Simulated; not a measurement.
# LaC2 (I4/mmm): cell relaxations under several functionals in Python

A script is to give cell relaxations under several functionals; the system is LaC2 (I4/mmm).

Computed with an electronic-structure code, driven from Python. The levels of theory stand in the script.

### 1 The structure

Symmetry: I4/mmm, No. 139, tetragonal system. Conventional cell: a = 3.934 Å, b = 3.934 Å, c = 6.572 Å, α = 90.00°, β = 90.00°, γ = 90.00°. La (site symmetry 4/mmm) is surrounded by 10 C at 2.65 to 2.85 Å. Around C (site symmetry 4mm) lie 1 C at 1.27 Å.

The script holds or builds the structure itself.

### 2 The code

File run_lattice.py:

```python
# -*- coding: utf-8 -*-
import dft as az
import numpy as np

def edges_and_angles(cell):
    cell = np.asarray(cell)
    a, b, c = np.linalg.norm(cell, axis=1)
    cosines = cell[1] @ cell[2] / (b * c), cell[0] @ cell[2] / (a * c), cell[0] @ cell[1] / (a * b)
    return (a, b, c, *np.degrees(np.arccos(cosines)))

lattice = az.Lattice.of(
    (-1.967, 1.967, 3.286),
    (1.967, -1.967, 3.286),
    (1.967, 1.967, -3.286),
)
sites = [
    ("La", (0.0, 0.0, 0.0)),
    ("C", (0.403, 0.403, 0.0)),
    ("C", (0.597, 0.597, 0.0)),
]
cell = az.Crystal(lattice=lattice)
for symbol, position in sites:
    cell = cell.atom(symbol, position)

job = (
    cell.calculation()
    .kpoints(13, 13, 13, center="gamma")
    .occupations("Fermi-Dirac", width=0.05)
    .basis(530)
    .relax(cell=True)
)

levels = [("blyp", "d3bj"), ("pbesol", "none"), ("pbesol", "d3bj")]
print("level            a       b       c    alpha   beta  gamma  V/atom  steps")
for name, dispersion in levels:
    seen = []
    run = job.functional(name, dispersion=dispersion).session().plan()
    out = run.execute(on_event=lambda e: seen.append(e) if e["event"] == "relax_step" else None)
    cell = out.lattice.cell_ang
    label = name if dispersion == "none" else f"{name}+{dispersion}"
    print("{:13s} {:7.4f} {:7.4f} {:7.4f} {:6.2f} {:6.2f} {:6.2f}".format(label, *edges_and_angles(cell)), f"{abs(np.linalg.det(cell)) / len(out.lattice.sites):7.3f} {len(seen):5d}")
```

### 3 The input behind the calls

The package turns the script's settings into the engine's input (first run):

```yaml
crystal:
  lattice:
    - [-1.967, 1.967, 3.286]
    - [1.967, -1.967, 3.286]
    - [1.967, 1.967, -3.286]
  atoms:
    - { symbol: La, position: [0.0, 0.0, 0.0] }
    - { symbol: C, position: [0.403, 0.403, 0.0] }
    - { symbol: C, position: [0.597, 0.597, 0.0] }
basis:
  ecutwfc: 530.0
kpoints:
  mp_grid:
    grid: [13, 13, 13]
    shift: [0.0, 0.0, 0.0]
hamiltonian:
  xc: blyp
  dispersion: d3bj
scf:
  occupations:
    method: fermi_dirac
    width: 0.05
relax:
  cell: {}
```

### 4 Launch

The run is started by

```sh
$ python run_lattice.py
```

The program printed:

```text
level            a       b       c    alpha   beta  gamma  V/atom  steps
blyp+d3bj      4.2999  4.2999  4.2999 125.44 125.44  80.81  16.957     5
pbesol         4.2695  4.2695  4.2695 125.78 125.78  80.24  16.475     5
pbesol+d3bj    4.2381  4.2381  4.2381 125.94 125.94  79.98  16.059     6
```

Wall time 2.8 min (1 thread of Arm Neoverse V2, shared host); peak memory 0.64 GiB.

### 5 Inputs of later runs

The engine's inputs for the other runs:

Run 2, against run 1:

```diff
@@ -17,2 +17,2 @@
-  xc: blyp
-  dispersion: d3bj
+  xc: pbesol
+  dispersion: none
```

Run 3, against run 1:

```diff
@@ -17 +17 @@
-  xc: blyp
+  xc: pbesol
```

### 6 Run by run

One row for each of the 3 runs:

| run | functional | dispersion | energy (eV/atom) | final volume (Å³/atom) | pressure (GPa) | SCF cycles in all | CPU time (s) |
| --- | --- | --- | --- | --- | --- | --- | --- |
| 1 | blyp | d3bj | -2258.3682 | 16.96 | 0.02 | 29 | 53 |
| 2 | pbesol | none | -2218.3486 | 16.48 | 0.02 | 29 | 53 |
| 3 | pbesol | d3bj | -2218.6005 | 16.06 | 0.00 | 33 | 59 |

Energies are free energies F = E - TS of the smeared occupations. Totals hang on method, basis and potentials, so only like runs compare.

### 7 The relaxation of run 1, step by step

Step by step:

| step | E - E(step 1) (eV/cell) | largest force component (eV/Å) | pressure (GPa) | volume (Å³) |
| --- | --- | --- | --- | --- |
| 1 | 0.0000 | 0.8135 | 0.80 | 50.86 |
| 2 | 0.0005 | 0.1018 | 1.09 | 50.66 |
| 3 | -0.0060 | 0.0008 | -0.08 | 50.92 |
| 4 | -0.0060 | 0.0019 | 0.02 | 50.87 |
| 5 | -0.0060 | 0.0019 | 0.02 | 50.87 |

Step 1 is the start. Step 5 repeats the geometry before it on a plane-wave basis chosen anew for that cell, so its energy need not be comparable with the rows above. Step 2 was tried and not accepted.

Lengths and angles in the start's conventional setting:

|  | before | after | change |
| --- | --- | --- | --- |
| a (Å) | 3.934 | 3.942 | +0.2 % |
| b (Å) | 3.934 | 3.942 | +0.2 % |
| c (Å) | 6.572 | 6.549 | -0.4 % |
| volume (Å³/atom) | 16.95 | 16.96 | 0.0 % |
| shortest distance (Å) | 1.275 | 1.287 | +1.0 % |
| space group (0.01 Å) | I4/mmm | I4/mmm | same |

Forces and stress were held to the start's 16 operations: a distortion of lower symmetry was not tested.

### 8 The relaxation of run 3, step by step

Step by step:

| step | E - E(step 1) (eV/cell) | largest force component (eV/Å) | pressure (GPa) | volume (Å³) |
| --- | --- | --- | --- | --- |
| 1 | 0.0000 | 1.2878 | -3.53 | 50.86 |
| 2 | 0.0789 | 0.0091 | 11.77 | 44.17 |
| 3 | -0.0559 | 0.1229 | -0.61 | 48.53 |
| 4 | -0.0569 | 0.0009 | 0.07 | 48.15 |
| 5 | -0.0569 | 0.0000 | 0.00 | 48.18 |
| 6 | -0.0567 | 0.0001 | 0.00 | 48.18 |

Step 1 is the start. Step 6 repeats the geometry before it on a plane-wave basis chosen anew for that cell, so its energy need not be comparable with the rows above. Step 2 was tried and not accepted.

Lengths and angles in the start's conventional setting:

|  | before | after | change |
| --- | --- | --- | --- |
| a (Å) | 3.934 | 3.852 | -2.1 % |
| b (Å) | 3.934 | 3.852 | -2.1 % |
| c (Å) | 6.572 | 6.494 | -1.2 % |
| volume (Å³/atom) | 16.95 | 16.06 | -5.3 % |
| shortest distance (Å) | 1.275 | 1.293 | +1.4 % |
| space group (0.01 Å) | I4/mmm | I4/mmm | same |

Forces and stress were held to the start's 16 operations: a distortion of lower symmetry was not tested.

### 9 Summary of results

```
      quantity                                             value
 runs compared                                                 3
relaxed volume  16.06 (pbesol d3bj) to 16.96 Å³/atom (blyp d3bj)
```

From smallest to largest: PBEsol+D3BJ (16.06 Å³ an atom, -5.3 % against the start), PBEsol (16.48 Å³ an atom, -2.8 % against the start) and BLYP+D3BJ (16.96 Å³ an atom, +0.0 % against the start). The spread is 5.6 % in volume. In run 1, the volume hardly changed, and the space group stayed I4/mmm. In run 3, over 3 moves the cell shrank by 5.3 % in volume, and the space group stayed I4/mmm. BLYP and dispersion corrections can be off by several per cent in the lattices of metals, and by several GPa in the pressure at a fixed cell. Edges and angles that the script prints are those of the cell as typed, here a primitive one.
